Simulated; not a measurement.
# S on a two-dimensional sheet of SnO: a line through a two-coordinate scan

Aim: follow the energy of S on a two-dimensional sheet of SnO (4 atoms of substrate and one adsorbate in a 1 × 1 cell) along one coordinate, height of S5 above the plane of Sn4, with the other held at position of S5 along the first surface vector, from above Sn4 = 1.27 Å.

Program: an electronic-structure code. Level of theory: DFT PBE+D3(BJ), scalar-relativistic, plane waves, PAW. These are calculated values, not measurements.

7 further runs of the same task are left out: 7 set aside as unsound or not needed.

### 1 The structure to begin with

It takes space group Pm (No. 6, monoclinic). Conventional cell: a = 3.820 Å, b = 3.820 Å, c = 19.363 Å, α = 90.00°, β = 90.00°, γ = 90.00°. Around Sn (site symmetry m) lie 4 O at 2.25 Å. O (site symmetry m) has 4 Sn at 2.25 Å as nearest neighbours. Sn (site symmetry m) is surrounded by 1 S at 2.23 Å and 4 O at 2.25 Å. S (site symmetry m) has 1 Sn at 2.23 Å as nearest neighbours.

As a file:

```
CELL_PARAMETERS angstrom
3.82015 0.00030 0.00000
-0.00031 3.82015 0.00000
0.00000 0.00000 19.36304
ATOMIC_POSITIONS crystal
Sn 0.99995 0.99995 0.20658
O 0.99995 0.49995 0.26760
O 0.49995 0.99995 0.26760
Sn 0.49995 0.49995 0.32862
S 0.83328 0.49995 0.42313
```

This is the geometry of the first run shown, built on a cell relaxed beforehand with the same method.

### 2 Plan of the line

Atoms count from 1 in the order of the input.

S is moved along a line over the surface and along the normal, above a rigid substrate.

First coordinate, position of S5 along the first surface vector, from above Sn4: 6 values from 0.00 to 3.18 Å, periodic. Second coordinate, height of S5 above the plane of Sn4: 8 values from 1.07 to 4.19 Å.

Nothing else is relaxed. Points are written as (first, second).

### 3 Point (1.27 Å, 1.83 Å)

The cell repeats along c, and a dipole correction in the vacuum removes the field between the copies.

input.yaml

```yaml
crystal:
  lattice:
    - [3.82015263, 0.0002954461, 0.0]
    - [-0.0003145178, 3.8201526285, 0.0]
    - [0.0, 0.0, 19.3630377374]
  atoms:
    - { symbol: Sn, position: [0.9999452828, 0.9999452828, 0.2065791563] }
    - { symbol: O, position: [0.9999460977, 0.4999460977, 0.2675984491] }
    - { symbol: O, position: [0.4999460977, 0.9999460977, 0.2675984491] }
    - { symbol: Sn, position: [0.4999452828, 0.4999452828, 0.3286177419] }
    - { symbol: S, position: [0.8332786162, 0.4999452828, 0.4231277059], spin: 2.0 }
basis:
  ecutwfc: 420
kpoints:
  mp_grid: { grid: [7, 7, 1] }
hamiltonian:
  xc: pbe
  pseudopotentials: { kind: paw, paw: { folder: soft_1 } }
  dispersion: d3bj
scf:
  occupations: { method: gaussian, width: 0.05 }
output:
  forces: true
  eigenvalues: true
  populations: true
magnetization:
  spin_polarized: true
efield:
  axis: 3
  dipole_correction: true
  ramp_width: 0.04
```

Started as:

```
> dft run input.yaml --threads 1 --pin off --max-ram 3072MiB --backend cpu --events-out ev --progress --plain --runs-dir out
```

Standard output (excerpt; [...] marks lines left out):

```text
Warning: the atoms were moved onto the symmetric positions of the space group found under crystal.symmetry.tolerance 1.0e-5 (fractional; no operation is sought that the atoms, as they stand in a round, miss by more than twice it, and no atom is moved by as much as it), and the run uses [...]
Warning: RAYON_NUM_THREADS=1 ignored (pool sized by the plan → 1); use --threads N
[...]
Pseudopotentials: kind: paw
Pseudopotential: Sn, paw, valence charge 14, recommended cutoff 420 eV (normal), <dir>
Pseudopotential: O, paw, valence charge 6, recommended cutoff 420 eV (normal), <dir>
Pseudopotential: S, paw, valence charge 6, recommended cutoff 420 eV (normal), <dir>
Functional definition: PBE
[...]
Crystal: 5 atoms, lattice volume = 282.576 Å³
Basis set: ecut = 420 eV, 5545 PW (Γ), exchange–correlation on 54×54×270 points (8 copies of the dense FFT grid, shifted against one another)
Bands: 29, of which v1, the nominal top of the filled ones, is band 23 counted from 1 (22 counted from 0)
[...]
WARN: the starting moments were not kept: the SCF closed with an absolute magnetisation of 7.4e-6 μB, where they sum to 2 μB in size (1 site). That is at most 0.1 of that sum. Measured as dr2_m measures the in/out step, that magnetisation stands 7.3e-12 eV from none, at or under the [...]
Free energy (F): -14085.594318 eV
[...]
E sigma→0 (E₀):  -14085.594318 eV
Entropy (-TS):   -0.000000 eV (-0.000 meV/atom)
Fermi energy:    -0.435016 eV
Dipole field:    D = -0.134789 V/Å  (p = -0.210489 e·Å, saw-weighted, corrected)
Work function:   Φ+ = 6.1607 eV   Φ− = 3.5507 eV
Levels:          The Fermi level and band energies are counted from a zero that moves with the ramp; work functions are not
[...]
--- Forces (eV/Å), atoms counted from 1 ---
  atom   1  Sn     0.05545464     0.00000443     0.10641021
  atom   2  O      0.48470250     0.00003870    -0.54433398
  atom   3  O     -0.16992192    -0.00001357     0.47814950
  atom   4  Sn    -1.49030430    -0.00011898    -0.73155512
  atom   5  S      1.12007689     0.00008942     0.69134398
[...]
--- Band table (eV; the first three rows and the last of 32) ---
[...]
--- Löwdin populations: 5 sites ---
  site symbol       q [e]    m [muB]
     0     Sn     13.1605     0.0000
     1      O      6.7616    -0.0000
     2      O      6.7662    -0.0000
     3     Sn     12.7828     0.0000
     4      S      6.3316    -0.0000
  spilling = 0.004289 (of n_electrons = 46.000000)
```

It took 65 s on 1 thread of Intel Xeon Platinum 8175M at 2.50GHz (Skylake/Cascade Lake), shared host; peak memory 0.56 GiB.

From the log: gap on the mesh 0.32 eV (a mesh can miss band crossings, so it may be none); dipole along +c -0.210 e·Å per cell.

### 4 Grid point (1.27 Å, 2.21 Å)

input.yaml, as its differences from that of step 3:

```diff
@@ -10,3 +10,3 @@
     - { symbol: Sn, position: [0.4999452828, 0.4999452828, 0.3286177419] }
-    - { symbol: S, position: [0.8332786162, 0.4999452828, 0.4231277059], spin: 2.0 }
+    - { symbol: S, position: [0.8332786162, 0.4999452828, 0.4427527258], spin: 2.0 }
 basis:
```

Started as:

```
> dft run input.yaml --threads 1 --pin off --max-ram 3072MiB --backend cpu --events-out ev --progress --plain --runs-dir out
```

Standard output:

```text
[... 56 lines left out ...]
SCF 1 converged in 22 iterations: F = -14085.083988 eV  dr2 = 9.48e-11
WARN: the starting moments were not kept: the SCF closed with an absolute magnetisation of 2.1e-5 μB, where they sum to 2 μB in size (1 site). That is at most 0.1 of that sum. Measured as dr2_m measures the in/out step, that magnetisation stands 1.1e-10 eV from none, at or under the dr2_threshold of 1.0e-7 eV: it is no larger than a step whose dr2_m would equal this threshold. The system may hold no moment; this SCF shows only that its start led to no more than that. To try another start: raise the starting moments (crystal.atoms[].spin, magnetization.per_species, magnetization.initial_magnetization, or on a non-collinear deck that types none of these the spinor_matrix: blocks that start its atoms; where the total moment is fixed, keep their sum and leave initial_magnetization as it is; typed ones take the place of any that the run laid by itself, positive ones on a crystal's lanthanoids without a Hubbard term where scf.initial_density.shell_occupations: [] is typed) or, if the notice of its spin-set hold's release reads "site moments contracting" or "site moments show no strong build", lengthen the hold (scf.mixing.spin_hold: { on: { confirm: 4 } }). Each may lead to a state that holds a moment. A second SCF, from the converged charge density, with the starting moments and any scf.initial_density.shell_occupations laid on it anew, would have followed, and was not run: the deck does not ask for one (magnetization.retry_lost_moments is false, the default). To let it run, set magnetization.retry_lost_moments: true and run the deck again, where that key's refused combinations let it; where memory then withholds it, that run's warning says so.
SCF converged after 22 iterations
Magnetization: -0.0000 μB (23.0000 up, 23.0000 down)
Absolute magnetization: 0.0000 μB (∫|ρ↑−ρ↓|, with the PAW one-centre terms)
Spin contamination: 0.0000 ħ² per cell (⟨S²⟩ above its minimum at these occupations)
Per-site moments (μB) at R_I (Å): [(1.4284039075973489e-8, 0.9264612710428405), (-4.29214660179965e-7, 0.9264612710428404), (-1.2245086182169265e-7, 0.9264612710428405), (-4.069295746436512e-7, 0.9264612710428404), (-1.0427780622852995e-5, 1.052126300444227)]
Free energy (F): -14085.083988 eV
Harris-Foulkes:  -14085.083988 eV  (|F-HF|=5.09e-11)
Internal energy: -14085.081640 eV  (E = F + TS)
E sigma→0 (E₀):  -14085.082814 eV
Entropy (-TS):   -0.002348 eV (-0.470 meV/atom)
Fermi energy:    -0.226778 eV
Dipole field:    D = -0.149083 V/Å  (p = -0.232809 e·Å, saw-weighted, corrected)
Work function:   Φ+ = 6.1034 eV   Φ− = 3.2167 eV
Levels:          The Fermi level and band energies are counted from a zero that moves with the ramp; work functions are not
--- Per-component energies (eV) ---
  E_band       = -653.361048
  E_kinetic    = 770.817631
  E_local      = -25840.599969  (includes V_loc(G=0)·N_el)
  E_nonlocal   = 428.971531
  E_hartree    = 12577.757586
  E_xc         = -479.113654
  E_vxc        = -419.522346  (∫ρ·V_xc dr)
  E_paw        = -9673.362544  (= ΣΔE_a)
  E_vpaw       = -744.034987  (= ΣTr[D̂ρ^β])
  E_aug_tail   = 0.002088  (compensation charges beyond the density's cutoff)
  E_efield     = 0.017354  (sawtooth field / dipole correction)
  E_vefield    = -4.509464  (∫n·V_field dr)
  E_ewald      = 8131.222783
  E_disp       = -0.794447  (pairwise vdW)
  E_smearing   = -0.002348  (= −TS)
  E_closure    = 0.000000  (closes the sum)
  Σ components = -14085.083988   (vs F -14085.083988, Δ=0.00e0)
--- Forces (eV/Å), atoms counted from 1 ---
  atom   1  Sn     0.02525968     0.00000202     0.08450829
  atom   2  O      0.08754861     0.00000699    -0.09456176
  atom   3  O     -0.05741645    -0.00000458     0.49113525
  atom   4  Sn     0.28512245     0.00002276     2.01896620
  atom   5  S     -0.34052322    -0.00002719    -2.50005247
  max |Σ_I F_I| component: 8.94e-6 eV/Å
--- Band table (eV; the first three rows and the last of 32) ---
  k-point 0 ↑: bands = ["-23.0744", "-22.7500", "-22.7098", "-22.6983", "-22.6934", "-22.6672", "-22.5473", "-22.5300", "-22.5212", "-22.5134", "-21.0890", "-18.6107", "-11.9994", "-9.0407", "-7.0750", "-7.0741", "-5.8980", "-4.4934", "-4.1236", "-4.1140", "-2.8541", "-0.6461", "-0.5397", "-0.3992", "0.8407", "2.4377", "3.0112", "3.5294", "3.7307"]
  k-point 1 ↑: bands = ["-23.0653", "-22.7685", "-22.7080", "-22.7006", "-22.6949", "-22.6590", "-22.5675", "-22.5486", "-22.5300", "-22.5012", "-20.9290", "-18.7049", "-11.9545", "-9.0138", "-7.0583", "-6.9494", "-6.2059", "-4.6982", "-4.3005", "-4.0785", "-2.8257", "-0.8492", "-0.5981", "-0.2630", "1.2453", "2.6411", "2.8641", "3.3053", "3.9137"]
  k-point 2 ↑: bands = ["-23.0409", "-22.8372", "-22.7238", "-22.6977", "-22.6825", "-22.6426", "-22.6120", "-22.5514", "-22.5303", "-22.4905", "-20.5223", "-18.9883", "-11.8490", "-8.8994", "-7.0788", "-6.8201", "-6.5893", "-5.0966", "-4.7675", "-3.9271", "-2.8111", "-1.5813", "-0.5183", "0.1684", "1.5721", "2.2431", "3.2268", "3.6065", "3.9589"]
  k-point 15 ↓: bands = ["-23.0223", "-22.9831", "-22.7457", "-22.7320", "-22.6500", "-22.5786", "-22.5684", "-22.5559", "-22.5439", "-22.4741", "-19.5710", "-19.4042", "-11.4337", "-9.7689", "-9.6317", "-6.4038", "-6.1457", "-4.1690", "-3.7370", "-3.5029", "-3.0655", "-1.7626", "-1.6411", "0.1672", "1.0750", "1.6186", "3.1271", "4.4100", "4.7053"]
--- Löwdin populations: 5 sites ---
  site symbol       q [e]    m [muB]
     0     Sn     13.1625     0.0000
     1      O      6.7593    -0.0000
     2      O      6.7607    -0.0000
     3     Sn     12.8652    -0.0000
     4      S      6.2787    -0.0000
  spilling = 0.003774 (of n_electrons = 46.000000)
```

Wall time 88 s (1 thread of Intel Xeon Platinum 8175M at 2.50GHz (Skylake/Cascade Lake), shared host); peak memory 0.58 GiB.

From the log: work function 6.10 eV (top face), 3.22 eV (bottom face); dipole along +c -0.233 e·Å per cell.

(Continued in part 2 of 4.)
